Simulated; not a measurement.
# GaGe: a listed cell, distorted in several ways, part 2 of 2

Aim: see how energy, forces, stress and gap of GaGe answer to moves of single atoms, random distortions, further strains and shifts, distortions that keep the symmetry. Nothing is relaxed unless a step says so.

DFT PBE, scalar-relativistic, plane waves, PAW. Earlier steps stand in the parts before.

**6. Changing settings: ecutrho_ratio 8, n_extra_bands 4**

input.yaml

```yaml
crystal:
  lattice:
    - [0.0, 2.9715071945, 2.9715071945]
    - [2.9715071945, 0.0, 2.9715071945]
    - [2.9715071945, 2.9715071945, 0.0]
  atoms:
    - { symbol: Ga, position: [0.75, 0.75, 0.75] }
    - { symbol: Ge, position: [0.0, 0.0, 0.0] }
basis:
  ecutwfc: 420
  ecutrho_ratio: 8
kpoints:
  mp_grid: { grid: [12, 12, 12] }
hamiltonian:
  xc: pbe
scf:
  occupations: { method: gaussian, width: 0.1 }
  n_extra_bands: 4
output:
  forces: true
  eigenvalues: true
  stress: true
```

Command:

```console
> dft run input.yaml --threads 1 --pin off --max-ram 1331MiB --backend cpu --events-out ev --progress --plain --runs-dir out
```

Standard output, shortened:

```text
Warning: RAYON_NUM_THREADS=1 ignored (pool sized by the plan → 1); use --threads N
scf.n_extra_bands = 4 over 14 filled bands (N_el = 27.0): the run solves 18 bands
[...]
Pseudopotentials: kind: paw
Pseudopotential: Ga, paw, valence charge 13, recommended cutoff 420 eV (normal), Ga.paw
Pseudopotential: Ge, paw, valence charge 14, recommended cutoff 420 eV (normal), Ge.paw
Functional definition: PBE
[...]
Crystal: 2 atoms, lattice volume = 52.476 Å³
Basis set: ecut = 420 eV, 965 PW (Γ), exchange–correlation on 80×80×80 points (8 copies of the dense FFT grid, shifted against one another)
Bands: 18, of which v1, the nominal top of the filled ones, is band 14 counted from 1 (13 counted from 0)
Symmetry: 24 space group operations
Space group: F-43m (ITA 216), of the structure as read, at distance tolerance 3.7e-5 Å
k-points: 72 of 1728 (time reversal used)
[...]
SCF iter   1: F=—  HF=-8077.635297 eV  |F-HF|=—  |Δ(HF+E_count)|=         —  Δρ=1.69e-3  dr2=1.93e-3  ethr=1.77e-3  ⟨swp⟩=5.5  Hψ=6018  notcnv=0
[...]
SCF iter   6: F=-8077.634920 eV  HF=-8077.634920 eV  |F-HF|=2.13e-8  |Δ(HF+E_count)|=   7.25e-7  Δρ=1.24e-5  dr2=5.10e-8  ethr=3.70e-10  ⟨swp⟩=3.8  Hψ=5924  notcnv=0
[...]
SCF converged after 6 iterations
Free energy (F): -8077.634920 eV
[...]
E sigma→0 (E₀):  -8077.631085 eV
Entropy (-TS):   -0.007670 eV (-3.835 meV/atom)
Fermi energy:    5.565861 eV
[...]
--- Forces (eV/Å), atoms counted from 1 ---
  atom   1  Ga     0.00000000    -0.00000000     0.00000000
  atom   2  Ge    -0.00000000     0.00000000     0.00000000
[...]
--- Stress (GPa, compression-positive) ---
       -3.009941       0.000000       0.000000
        0.000000      -3.009941      -0.000000
        0.000000      -0.000000      -3.009941
  P = ⅓ Tr σ = -3.0099 GPa (-30.099 kbar)
--- Band table (eV; the first three rows and the last of 72) ---
  k-point 0: bands = ["-18.3700", "-18.3700", "-18.3700", "-18.3552", "-18.3552", "-8.7078", "-8.7078", "-8.7078", "-8.6603", "-8.6603", "-4.5489", "6.9412", "7.1321", "7.1321", "7.1321", "9.7906", "9.7906", "9.7906"]
[...]
```

Run time: 12 s. Hardware: 1 thread of an x86-64 CPU, shared host; peak memory 0.45 GiB.

| run | ending | energy change | pressure (GPa) | gap (eV) | force (eV/Å) | cycles | time |
| --- | --- | --- | --- | --- | --- | --- | --- |
| step 5 | converged | 0 | -3.0 | 0.00 | 0.00 | 6 | 14 s |
| variant | converged | 0.0 meV/atom | -3.0 | 0.00 | 0.00 | 6 | 12 s |

Changing the numerical grids leaves the energy as it was (0.0 meV/atom).

**7. A distortion of lower symmetry**

What differs from the listed cell: strain xx, yy, zz, yz, xz, xy = +2.7, +4.2, +4.2, +0.0, +0.0, +0.0 %.

input.yaml

```yaml
crystal:
  lattice:
    - [0.0, 3.0200460815, 3.0200460815]
    - [2.9765784215, 0.0, 3.0200460815]
    - [2.9765784215, 3.0200460815, 0.0]
  atoms:
    - { symbol: Ga, position: [0.75, 0.75, 0.75] }
    - { symbol: Ge, position: [0.0, 0.0, 0.0] }
basis:
  ecutwfc: 420
kpoints:
  mp_grid: { grid: [10, 10, 10] }
hamiltonian:
  xc: pbe
scf:
  occupations: { method: gaussian, width: 0.1 }
output:
  forces: true
  stress: true
  eigenvalues: true
```

Command:

```console
> dft run input.yaml --threads 1 --pin off --max-ram 1331MiB --backend cpu --events-out ev --progress --plain --runs-dir out
```

Standard output, shortened:

```text
Warning: RAYON_NUM_THREADS=1 ignored (pool sized by the plan → 1); use --threads N
[...]
[... 4 set-up lines as earlier in the session ...]
[...]
Crystal: 2 atoms, lattice volume = 54.297 Å³
Basis set: ecut = 420 eV, 1057 PW (Γ), exchange–correlation on 60×60×60 points (8 copies of the dense FFT grid, shifted against one another)
Bands: 18, of which v1, the nominal top of the filled ones, is band 14 counted from 1 (13 counted from 0)
Symmetry: 8 space group operations
Space group: I-4m2 (ITA 119), of the structure as read, at distance tolerance 3.8e-5 Å
k-points: 102 of 1000 (time reversal used)
[...]
SCF iter   1: F=—  HF=-8077.598032 eV  |F-HF|=—  |Δ(HF+E_count)|=         —  Δρ=1.98e-3  dr2=2.57e-3  ethr=1.77e-3  ⟨swp⟩=5.5  Hψ=8534  notcnv=0
[...]
SCF iter   6: F=-8077.597769 eV  HF=-8077.597769 eV  |F-HF|=2.92e-8  |Δ(HF+E_count)|=   9.53e-7  Δρ=1.26e-5  dr2=5.03e-8  ethr=3.70e-10  ⟨swp⟩=3.7  Hψ=8350  notcnv=0
[...]
SCF converged after 6 iterations
Free energy (F): -8077.597769 eV
[...]
E sigma→0 (E₀):  -8077.594181 eV
Entropy (-TS):   -0.007177 eV (-3.588 meV/atom)
Fermi energy:    5.193570 eV
[...]
--- Forces (eV/Å), atoms counted from 1 ---
  atom   1  Ga     0.00000000     0.00000000     0.00000000
  atom   2  Ge     0.00000000     0.00000000    -0.00000000
[...]
--- Stress (GPa, compression-positive) ---
       -3.840805      -0.000000       0.000000
       -0.000000      -3.946788       0.000000
        0.000000       0.000000      -3.946788
  P = ⅓ Tr σ = -3.9115 GPa (-39.115 kbar)
--- Band table (eV; the first three rows and the last of 102) ---
  k-point 0: bands = ["-18.7116", "-18.7116", "-18.7090", "-18.6995", "-18.6957", "-9.0258", "-9.0258", "-9.0234", "-8.9834", "-8.9809", "-4.7073", "6.3063", "6.7166", "6.7166", "6.8001", "9.3617", "9.4098", "9.4098"]
[...]
```

It took 16 s on 1 thread of an x86-64 CPU, shared host; peak memory 0.43 GiB.

**8. A single atom displaced**

Against the listed cell: atom 1 (Ga) moved by 0.15 Å.

input.yaml

```yaml
crystal:
  lattice:
    - [0.0, 2.897844, 2.897844]
    - [2.897844, 0.0, 2.897844]
    - [2.897844, 2.897844, 0.0]
  atoms:
    - { symbol: Ga, position: [0.7499706678, 0.7186887907, 0.7410951038] }
    - { symbol: Ge, position: [0.0, 0.0, 0.0] }
basis:
  ecutwfc: 420
kpoints:
  mp_grid: { grid: [12, 12, 12] }
hamiltonian:
  xc: pbe
scf:
  occupations: { method: gaussian, width: 0.1 }
output:
  forces: true
  stress: true
  eigenvalues: true
```

Command:

```console
> dft run input.yaml --threads 1 --pin off --max-ram 1331MiB --backend cpu --events-out ev --progress --plain --runs-dir out
```

Standard output, shortened:

```text
Warning: RAYON_NUM_THREADS=1 ignored (pool sized by the plan → 1); use --threads N
[...]
[... 4 set-up lines as earlier in the session ...]
[...]
Crystal: 2 atoms, lattice volume = 48.669 Å³
Basis set: ecut = 420 eV, 941 PW (Γ), exchange–correlation on 60×60×60 points (8 copies of the dense FFT grid, shifted against one another)
Bands: 18, of which v1, the nominal top of the filled ones, is band 14 counted from 1 (13 counted from 0)
Symmetry: 1 space group operations
Space group: P1 (ITA 1), of the structure as read, at distance tolerance 3.7e-5 Å
k-points: 868 of 1728 (time reversal used)
[...]
SCF iter   1: F=—  HF=-8077.627657 eV  |F-HF|=—  |Δ(HF+E_count)|=         —  Δρ=1.66e-3  dr2=1.55e-3  ethr=1.77e-3  ⟨swp⟩=5.7  Hψ=73925  notcnv=0
[...]
SCF iter   6: F=-8077.627062 eV  HF=-8077.627062 eV  |F-HF|=3.00e-11  |Δ(HF+E_count)|=   3.08e-7  Δρ=1.97e-5  dr2=8.68e-8  ethr=3.70e-10  ⟨swp⟩=3.6  Hψ=68138  notcnv=0
[...]
SCF converged after 6 iterations
Free energy (F): -8077.627062 eV
[...]
E sigma→0 (E₀):  -8077.623861 eV
Entropy (-TS):   -0.006402 eV (-3.201 meV/atom)
Fermi energy:    6.335069 eV
[...]
--- Forces (eV/Å), atoms counted from 1 ---
  atom   1  Ga     0.49689002    -0.08186537     0.37311023
  atom   2  Ge    -0.49689314     0.08185927    -0.37311433
[...]
--- Stress (GPa, compression-positive) ---
        0.364277      -2.273683      -0.066590
       -2.273683       0.665903      -2.972527
       -0.066590      -2.972527       0.489066
  P = ⅓ Tr σ = 0.5064 GPa (5.064 kbar)
--- Band table (eV; the first three rows and the last of 868) ---
  k-point 0: bands = ["-17.5935", "-17.5852", "-17.5779", "-17.5616", "-17.5592", "-7.9847", "-7.9758", "-7.9736", "-7.9171", "-7.9166", "-4.1813", "7.6184", "7.9918", "8.4160", "8.5169", "10.3729", "10.7531", "11.0890"]
[...]
```

Wall time 1.9 min (1 thread of an x86-64 CPU, shared host); peak memory 1 GiB.

**9. Random moves and strain, cell strained**

What differs from the listed cell: strain xx, yy, zz, yz, xz, xy = -1.1, +2.2, +4.6, +2.1, +0.0, +1.4 %; atoms moved by 0.03 Å root mean square, at most 0.03 Å.

input.yaml

```yaml
crystal:
  lattice:
    - [0.0397004628, 3.0206256503, 3.0897102512]
    - [2.8652722334, 0.0991932001, 3.0302175139]
    - [2.9043931274, 3.000253807, 0.0600723061]
  atoms:
    - { symbol: Ga, position: [0.755852627, 0.746932202, 0.743146629] }
    - { symbol: Ge, position: [-0.005852627, 0.003067798, 0.006853371] }
basis:
  ecutwfc: 420
kpoints:
  mp_grid: { grid: [12, 12, 12] }
hamiltonian:
  xc: pbe
scf:
  occupations: { method: gaussian, width: 0.1 }
output:
  forces: true
  stress: true
  eigenvalues: true
  populations: true
```

Command:

```console
> dft run input.yaml --threads 1 --pin off --max-ram 1331MiB --backend cpu --events-out ev --progress --plain --runs-dir out
```

Standard output:

```text
Warning: RAYON_NUM_THREADS=1 ignored (pool sized by the plan → 1); use --threads N
Engine: dft, x86_64-unknown-linux-gnu
[... 4 set-up lines as earlier in the session ...]
  parameter kappa = 0.804
  parameter beta = 0.06672455060314922
  exchange = pbe_x(kappa = kappa, mu = beta*pi^2/3)
  correlation = pbe_c(beta = beta)
Crystal: 2 atoms, lattice volume = 51.374 Å³
Basis set: ecut = 420 eV, 983 PW (Γ), exchange–correlation on 60×60×60 points (8 copies of the dense FFT grid, shifted against one another)
Bands: 18, of which v1, the nominal top of the filled ones, is band 14 counted from 1 (13 counted from 0)
[... 2 set-up lines as earlier in the session ...]
k-points: 868 of 1728 (time reversal used)
Non-local potential: Ga, projectors of the file, l = 0: 2, l = 1: 2, l = 2: 3, l = 3: 1
Non-local potential: Ge, projectors of the file, l = 0: 2, l = 1: 2, l = 2: 3, l = 3: 1
PAW form: soft (Blöchl's): semilocal exchange-correlation on the pseudo side does not see the compensation charge
PAW one-centre angular grid: Ga, 590 points (default); XC on 64 Gauss nodes
PAW one-centre angular grid: Ge, 590 points (default); XC on 64 Gauss nodes
Initial density: superposition of atomic densities (neutral atoms: chi_scale 0, normalization atom), corrected by the library's trained network
Initial wavefunctions: pseudopotential atomic-orbital guess
Functional: x = pbe(κ = 0.804, μ = 0.2195149727645171), c = pbe(β = 0.06672455060314922)
SCF iter   1: F=—  HF=-8077.621076 eV  |F-HF|=—  |Δ(HF+E_count)|=         —  Δρ=1.63e-3  dr2=1.69e-3  ethr=1.77e-3  ⟨swp⟩=5.6  Hψ=73667  notcnv=0
preconditioner: auto → LDOS  [metal: Δε(μ)=0.007 eV  Ē_g=20.236 eV  σ=0.100 eV  W_gap=0.04  n_scr=14 (ndim 8)  ℏωp=26.9 eV  f_vac=0.076  D(μ)=1.36/eV (n_scr^D=12)  β→1.0]
SCF iter   2: F=—  HF=-8077.621004 eV  |F-HF|=—  |Δ(HF+E_count)|=   7.21e-5  Δρ=1.21e-3  dr2=5.36e-4  ethr=6.25e-6  ⟨swp⟩=2.1  Hψ=31030  notcnv=0
SCF iter   3: F=—  HF=-8077.620866 eV  |F-HF|=—  |Δ(HF+E_count)|=   1.37e-4  Δρ=8.19e-4  dr2=2.04e-4  ethr=1.98e-6  ⟨swp⟩=2.0  Hψ=27208  notcnv=0
SCF iter   4: F=—  HF=-8077.620673 eV  |F-HF|=—  |Δ(HF+E_count)|=   1.94e-4  Δρ=2.28e-4  dr2=1.67e-5  ethr=7.55e-7  ⟨swp⟩=2.1  Hψ=21595  notcnv=0
SCF iter   5: F=—  HF=-8077.620664 eV  |F-HF|=—  |Δ(HF+E_count)|=   8.36e-6  Δρ=6.75e-5  dr2=1.54e-6  ethr=6.20e-8  ⟨swp⟩=2.0  Hψ=27125  notcnv=0
```

It took 2 min on 1 thread of an x86-64 CPU, shared host.

The run hit its time limit, so its numbers aren't used.

**10. All points side by side**

This closing draws on all 2 parts.

```
step                                    case  energy (meV/atom)  pressure (GPa)  largest force (eV/Å)  gap on the mesh (eV)
   2         a change within the space group               +0.0            -2.4                  0.00                  0.00
   4         a change within the space group              +18.6            -3.6                  0.00                  0.00
   5    a distortion that keeps the symmetry               +8.2            -3.0                  0.00                  0.00
   7          a distortion of lower symmetry             +26.7*            -3.9                  0.00                  0.00
   8                 a single atom displaced              +11.9             0.5                  0.63                  0.00
   9  random moves and strain, cell strained            timeout
```

Energies are counted from step 2, with the smearing taken to zero; a star marks another k mesh, which can shift energies by itself, so starred rows don't rank against the others. A gap of 0.00 means none on the mesh at this level.

Among the distorted cells of the listed formula and level the largest force, 0.63 eV/Å, comes in step 8, shared by 2 atoms. The pressure is 0.5 GPa in the smallest cell and -3.9 GPa in the largest; between them shape and moved atoms count too. The distorted cells of the listed formula and level show no gap on the mesh.
